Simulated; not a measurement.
# CH5FSSi: single points with varied inputs

Aim: run CH5FSSi under a spread of inputs, and see what each costs and gives.

Program: an electronic-structure code, Gaussian basis. Level of theory: the settings change from run to run. These are calculated values, not measurements.

**1. The geometry**

An earlier PBE0-D4 in a triple-zeta def2 set relaxation fixed the geometry.

SMILES `C[SiH](F)S`, 9 atoms, charge 0, spin multiplicity 1.

Atoms are counted from 1 here; the program's logs count them from 0.

Bond lengths: C1–Si2 1.851 Å, C1–H5 1.092 Å, C1–H6 1.093 Å, C1–H7 1.093 Å, Si2–F3 1.602 Å, Si2–S4 2.125 Å, Si2–H8 1.481 Å, S4–H9 1.344 Å. Angles: Si2–C1–H5 110.4°, Si2–C1–H6 110.9°, Si2–C1–H7 110.3°, H5–C1–H6 108.4°, H5–C1–H7 108.7°, H6–C1–H7 108.1°, C1–Si2–F3 107.5°, C1–Si2–S4 112.7°, C1–Si2–H8 113.7°, F3–Si2–S4 110.8°, F3–Si2–H8 107.4°, S4–Si2–H8 104.8°, Si2–S4–H9 94.5°.

Coordinates:

```xyz
9

C    -0.2355    0.4684   -1.0330
Si    0.5274   -0.5596    0.3044
F     1.9298    0.1125    0.6876
S    -0.7188   -0.7302    2.0169
H    -1.1765    0.0251   -1.3650
H    -0.4386    1.4816   -0.6778
H     0.4399    0.5379   -1.8895
H     0.8032   -1.9562   -0.1029
H    -1.0423    0.5743    2.0421
```

**2. HSE06/6-31G**

This run has atoms shaken by 0.08 Å.

Contents of in.yaml:

```yaml
crystal:
  periodic: [false, false, false]
  atoms:
    - {symbol: C, position_ang: [-0.201161, 0.525402, -1.034940]}
    - {symbol: Si, position_ang: [0.518968, -0.542185, 0.308881]}
    - {symbol: F, position_ang: [1.857553, 0.088584, 0.699010]}
    - {symbol: S, position_ang: [-0.781011, -0.754850, 2.058769]}
    - {symbol: H, position_ang: [-0.970499, 0.056713, -1.395630]}
    - {symbol: H, position_ang: [-0.241481, 1.572675, -0.777468]}
    - {symbol: H, position_ang: [0.480390, 0.422019, -1.744941]}
    - {symbol: H, position_ang: [0.783002, -1.971987, -0.098731]}
    - {symbol: H, position_ang: [-1.044539, 0.474406, 2.093751]}
basis:
  gaussian: {orbitals: 6-31G}
hamiltonian: {xc: {name: HSE06}}
output: {forces: true}
```

Launch:

```bash
> dft run in.yaml --threads 2 --pin off --events-out ev --progress --plain --max-ram 32768MiB --backend cpu
```

Output (excerpt; [...] marks lines left out):

```text
Functional definition: HSE06
  name "HSE06"
  cite "Heyd, Scuseria & Ernzerhof, J. Chem. Phys. 118, 8207 (2003) doi:10.1063/1.1564060"
  cite "Krukau, Vydrov, Izmaylov & Scuseria, J. Chem. Phys. 125, 224106 (2006) doi:10.1063/1.2404663"
  cite "Heyd & Scuseria, J. Chem. Phys. 120, 7274 (2004) doi:10.1063/1.1668634"
  cite "Ernzerhof & Perdew, J. Chem. Phys. 109, 3313 (1998) doi:10.1063/1.476928"
  cite "Perdew, Burke & Ernzerhof, Phys. Rev. Lett. 77, 3865 (1996) doi:10.1103/PhysRevLett.77.3865"
  parent pbe
[...]
  # The whole range is PBE's own exchange, as in plane waves. The composition of these papers is wPBEh.
[...]
643 factors; integrals over basis functions are off by at most 2.2e-4 eV
106 factors; integrals over basis functions are off by at most 3.3e-7 eV
[...]
mean field -22534.12337497 eV, -828.1137598528 hartree, gradient 3.2e-5 eV, S^2 0.000000; 0 other end points of the search recorded, 0 dependent functions left out
[...]
reference -22534.12340801 eV, -828.1137610669 hartree; 25, 25 occupied and 29, 29 virtual orbitals, 643 factors
Total energy: -22534.12340801 eV, -828.1137610669 hartree
Atom 0 at    -0.201161     0.525402    -1.034940 Å, force     2.329032     1.909277     4.757046 eV/Å
Atom 1 at     0.518968    -0.542185     0.308881 Å, force    -5.743385    -3.580841    -1.496550 eV/Å
Atom 2 at     1.857553     0.088584     0.699010 Å, force     6.493407     3.041571     1.955019 eV/Å
Atom 3 at    -0.781011    -0.754850     2.058769 Å, force     0.645073    -3.474575    -0.014231 eV/Å
Atom 4 at    -0.970499     0.056713    -1.395630 Å, force    -5.530880    -1.997194    -1.916736 eV/Å
Atom 5 at    -0.241481     1.572675    -0.777468 Å, force    -0.669624     0.222988     0.090775 eV/Å
Atom 6 at     0.480390     0.422019    -1.744941 Å, force     3.614972    -0.044755    -3.725176 eV/Å
Atom 7 at     0.783002    -1.971987    -0.098731 Å, force    -0.099870     0.220579    -0.078246 eV/Å
Atom 8 at    -1.044539     0.474406     2.093751 Å, force    -1.038725     3.702949     0.428098 eV/Å
Dipole moment:    -0.190451     0.253667    -0.537260 e Å
```

Run time: 2 s. Hardware: 2 threads, shared host.

Largest force 7.432 eV/Å, dipole 3.00 D.

**3. RPA/def2-SVPD**

Contents of in.yaml:

```yaml
crystal:
  periodic: [false, false, false]
  atoms:
    - {symbol: C, position_ang: [-0.235463, 0.468409, -1.033024]}
    - {symbol: Si, position_ang: [0.527368, -0.559642, 0.304382]}
    - {symbol: F, position_ang: [1.929778, 0.112451, 0.687620]}
    - {symbol: S, position_ang: [-0.718757, -0.730238, 2.016880]}
    - {symbol: H, position_ang: [-1.176503, 0.025076, -1.364951]}
    - {symbol: H, position_ang: [-0.438589, 1.481577, -0.677812]}
    - {symbol: H, position_ang: [0.439874, 0.537863, -1.889451]}
    - {symbol: H, position_ang: [0.803196, -1.956197, -0.102851]}
    - {symbol: H, position_ang: [-1.042304, 0.574302, 2.042106]}
basis:
  gaussian: {orbitals: def2-SVPD}
hamiltonian: {xc: {name: PBE0}}
correlation: {method: rpa}
```

Launched as before.

Output (excerpt; [...] marks lines left out):

```text
Functional definition: PBE0
  name "PBE0"
  cite "Adamo & Barone, J. Chem. Phys. 110, 6158 (1999) doi:10.1063/1.478522"
  cite "Perdew, Burke & Ernzerhof, Phys. Rev. Lett. 77, 3865 (1996) doi:10.1103/PhysRevLett.77.3865"
  parent pbe
[...]
1295 factors; integrals over basis functions are off by at most 1.2e-3 eV
[...]
mean field -22531.83367718 eV, -828.0296150111 hartree, gradient 8.0e-6 eV, S^2 0.000000; 0 other end points of the search recorded, 0 dependent functions left out
12 core orbitals not correlated: weight in the atoms' cores, before any rotation towards them, 1.000 or more for the frozen orbitals, at most 0.000 for the correlated occupied ones
reference -22489.00706585 eV, -826.4557660734 hartree; 13, 13 occupied and 109, 109 virtual orbitals, 1295 factors
Total energy: -22512.92724134 eV, -827.3348163090 hartree
```

It took 5.5 s on 2 threads, shared host.

**4. B2GP-PLYP/x2c-TZVPPall**

Changes to in.yaml since step 3:

```diff
@@ -13,4 +13,4 @@
 basis:
-  gaussian: {orbitals: def2-SVPD}
-hamiltonian: {xc: {name: PBE0}}
-correlation: {method: rpa}
+  gaussian: {orbitals: x2c-TZVPPall}
+hamiltonian: {xc: {name: B2GP-PLYP}}
+output: {forces: true}
```

The command is unchanged.

Output (excerpt; [...] marks lines left out):

```text
Functional definition: B2GP-PLYP
  name "B2GP-PLYP"
  cite "Karton, Tarnopolsky, Lamère, Schatz & Martin, J. Phys. Chem. A 112, 12868 (2008) doi:10.1021/jp801805p"
  cite "Becke, Phys. Rev. A 38, 3098 (1988) doi:10.1103/PhysRevA.38.3098"
  cite "Lee, Yang & Parr, Phys. Rev. B 37, 785 (1988) doi:10.1103/PhysRevB.37.785"
[...]
1268 factors; integrals over basis functions are off by at most 1.1e-3 eV
[...]
mean field -22582.29915639 eV, -829.8841871652 hartree, gradient 4.9e-6 eV, S^2 0.000000; 0 other end points of the search recorded, 0 dependent functions left out
12 core orbitals not correlated: weight in the atoms' cores, before any rotation towards them, 1.000 or more for the frozen orbitals, at most 0.000 for the correlated occupied ones
reference -22582.29927702 eV, -829.8841915983 hartree; 13, 13 occupied and 191, 191 virtual orbitals, 1268 factors
second order -22.69322316 eV of doubles, -0.00000000 eV of singles
[...]
Total energy: -22590.46883736 eV, -830.1844174032 hartree
Relativity: scalar
Atom 0 at    -0.235463     0.468409    -1.033024 Å, force    -0.050568     0.068952    -0.113689 eV/Å
Atom 1 at     0.527368    -0.559642     0.304382 Å, force     0.092558    -0.178423    -0.059027 eV/Å
Atom 2 at     1.929778     0.112451     0.687620 Å, force    -0.039868    -0.024393    -0.017195 eV/Å
Atom 3 at    -0.718757    -0.730238     2.016880 Å, force    -0.067026     0.183498     0.031390 eV/Å
Atom 4 at    -1.176503     0.025076    -1.364951 Å, force     0.135470     0.073105     0.038784 eV/Å
Atom 5 at    -0.438589     1.481577    -0.677812 Å, force     0.027433    -0.147497    -0.055174 eV/Å
Atom 6 at     0.439874     0.537863    -1.889451 Å, force    -0.106476    -0.004294     0.119154 eV/Å
Atom 7 at     0.803196    -1.956197    -0.102851 Å, force    -0.036066     0.213851     0.052777 eV/Å
Atom 8 at    -1.042304     0.574302     2.042106 Å, force     0.044543    -0.184799     0.002981 eV/Å
Dipole moment:    -0.252093     0.154982    -0.286074 e Å
```

Wall time 20 s (2 threads, shared host); peak memory 0.69 GiB.

Largest force 0.223 eV/Å, dipole 1.98 D.

**5. r2SCAN/STO-3G**

Set apart from the defaults: atoms shaken by 0.03 Å, D4 dispersion.

Contents of in.yaml:

```yaml
crystal:
  periodic: [false, false, false]
  atoms:
    - {symbol: C, position_ang: [-0.218893, 0.446637, -1.070322]}
    - {symbol: Si, position_ang: [0.549965, -0.543232, 0.327113]}
    - {symbol: F, position_ang: [1.916380, 0.106522, 0.674227]}
    - {symbol: S, position_ang: [-0.730463, -0.741958, 1.983860]}
    - {symbol: H, position_ang: [-1.182827, 0.031506, -1.341994]}
    - {symbol: H, position_ang: [-0.428769, 1.500830, -0.644930]}
    - {symbol: H, position_ang: [0.485385, 0.522623, -1.900897]}
    - {symbol: H, position_ang: [0.784434, -1.923901, -0.099919]}
    - {symbol: H, position_ang: [-1.068719, 0.619242, 2.079385]}
basis:
  gaussian: {orbitals: STO-3G}
hamiltonian: {xc: {name: r2SCAN}, dispersion: d4}
```

The command is unchanged.

Output:

```text
Functional definition: r2SCAN
  name "r2SCAN"
  cite "Furness, Kaplan, Ning, Perdew & Sun, J. Phys. Chem. Lett. 11, 8208 (2020) doi:10.1021/acs.jpclett.0c02405"
  cite "Furness, Kaplan, Ning, Perdew & Sun, J. Phys. Chem. Lett. 11, 9248 (2020) doi:10.1021/acs.jpclett.0c03077"
  parent r2scan
  parameter k0 = 0.174
  parameter k1 = 0.065
  parameter a1 = 4.9479
  exchange = r2scan_x(k0 = k0, k1 = k1, a1 = a1)
  correlation = r2scan_c
403 factors; integrals over basis functions are off by at most 2.7e-5 eV
mean field evaluation 1: about -22282.0028 eV, gradient 2.1e1 eV
mean field evaluation 2: about -22282.0132 eV, gradient 2.1e1 eV
mean field evaluation 4: about -22283.5369 eV, gradient 7.9e-1 eV
mean field evaluation 8: about -22283.4681 eV, gradient 7.9e-3 eV
mean field -22283.46811562 eV, -818.9023489718 hartree, gradient 2.3e-5 eV, S^2 0.000000; 0 other end points of the search recorded, 0 dependent functions left out
reference -22283.46812107 eV, -818.9023491723 hartree; 25, 25 occupied and 8, 8 virtual orbitals, 403 factors
Total energy: -22283.51271075 eV, -818.9039878126 hartree
```

Run time: 1.1 s. Hardware: 2 threads, shared host.

**6. wB97M-V/STO-3G**

Set apart from the defaults: unrestricted orbitals, atoms shaken by 0.15 Å.

Contents of in.yaml:

```yaml
crystal:
  periodic: [false, false, false]
  atoms:
    - {symbol: C, position_ang: [-0.236783, 0.350634, -0.955240]}
    - {symbol: Si, position_ang: [0.853941, -0.403047, 0.509004]}
    - {symbol: F, position_ang: [1.687837, -0.103529, 0.839327]}
    - {symbol: S, position_ang: [-0.709373, -1.066325, 1.959816]}
    - {symbol: H, position_ang: [-1.137605, 0.074527, -1.435047]}
    - {symbol: H, position_ang: [-0.430975, 1.532041, -0.764955]}
    - {symbol: H, position_ang: [0.340746, 0.601853, -1.656437]}
    - {symbol: H, position_ang: [0.751169, -1.820367, -0.342765]}
    - {symbol: H, position_ang: [-1.222360, 0.477655, 1.909187]}
basis:
  gaussian: {orbitals: STO-3G}
magnetization: {spin_polarized: true, initial_magnetization: 0}
hamiltonian: {xc: {name: wB97M-V}}
```

The command is unchanged.

Output (excerpt; [...] marks lines left out):

```text
Functional definition: wB97M-V
  name "wB97M-V"
  cite "Mardirossian & Head-Gordon, J. Chem. Phys. 144, 214110 (2016) doi:10.1063/1.4952647"
  cite "Becke, J. Chem. Phys. 107, 8554 (1997) doi:10.1063/1.475007"
  cite "Vydrov & Van Voorhis, J. Chem. Phys. 133, 244103 (2010) doi:10.1063/1.3521275"
  # Of w^i u^j: cxij and so on, Table III.
[...]
  gx(w, u) = 1 - cx + cx01*u + cx10*w
  gss(w, u) = css00 + css04*u^4 + css10*w + css20*w^2 + css43*w^4*u^3
  gos(w, u) = cos00 + cos10*w + (cos20 + cos21*u)*w^2 + (cos60 + cos61*u)*w^6
[...]
      + integral(e_c_pw_mod_opposite_spin*gos(b97_w_opposite, b97_u_opposite)) + vv10(b, c)
409 factors; integrals over basis functions are off by at most 3.4e-5 eV
164 factors; integrals over basis functions are off by at most 1.8e-6 eV
[...]
mean field -22246.84992355 eV, -817.5566552341 hartree, gradient 2.5e-5 eV, S^2 0.000000; 0 other end points of the search recorded, 0 dependent functions left out
reference -22246.84994919 eV, -817.5566561761 hartree; 25, 25 occupied and 8, 8 virtual orbitals, 409 factors
Total energy: -22246.84994919 eV, -817.5566561761 hartree
```

It took 4.3 s on 2 threads, shared host.

⟨S²⟩ 0.000.

[end of part 1 of 2]
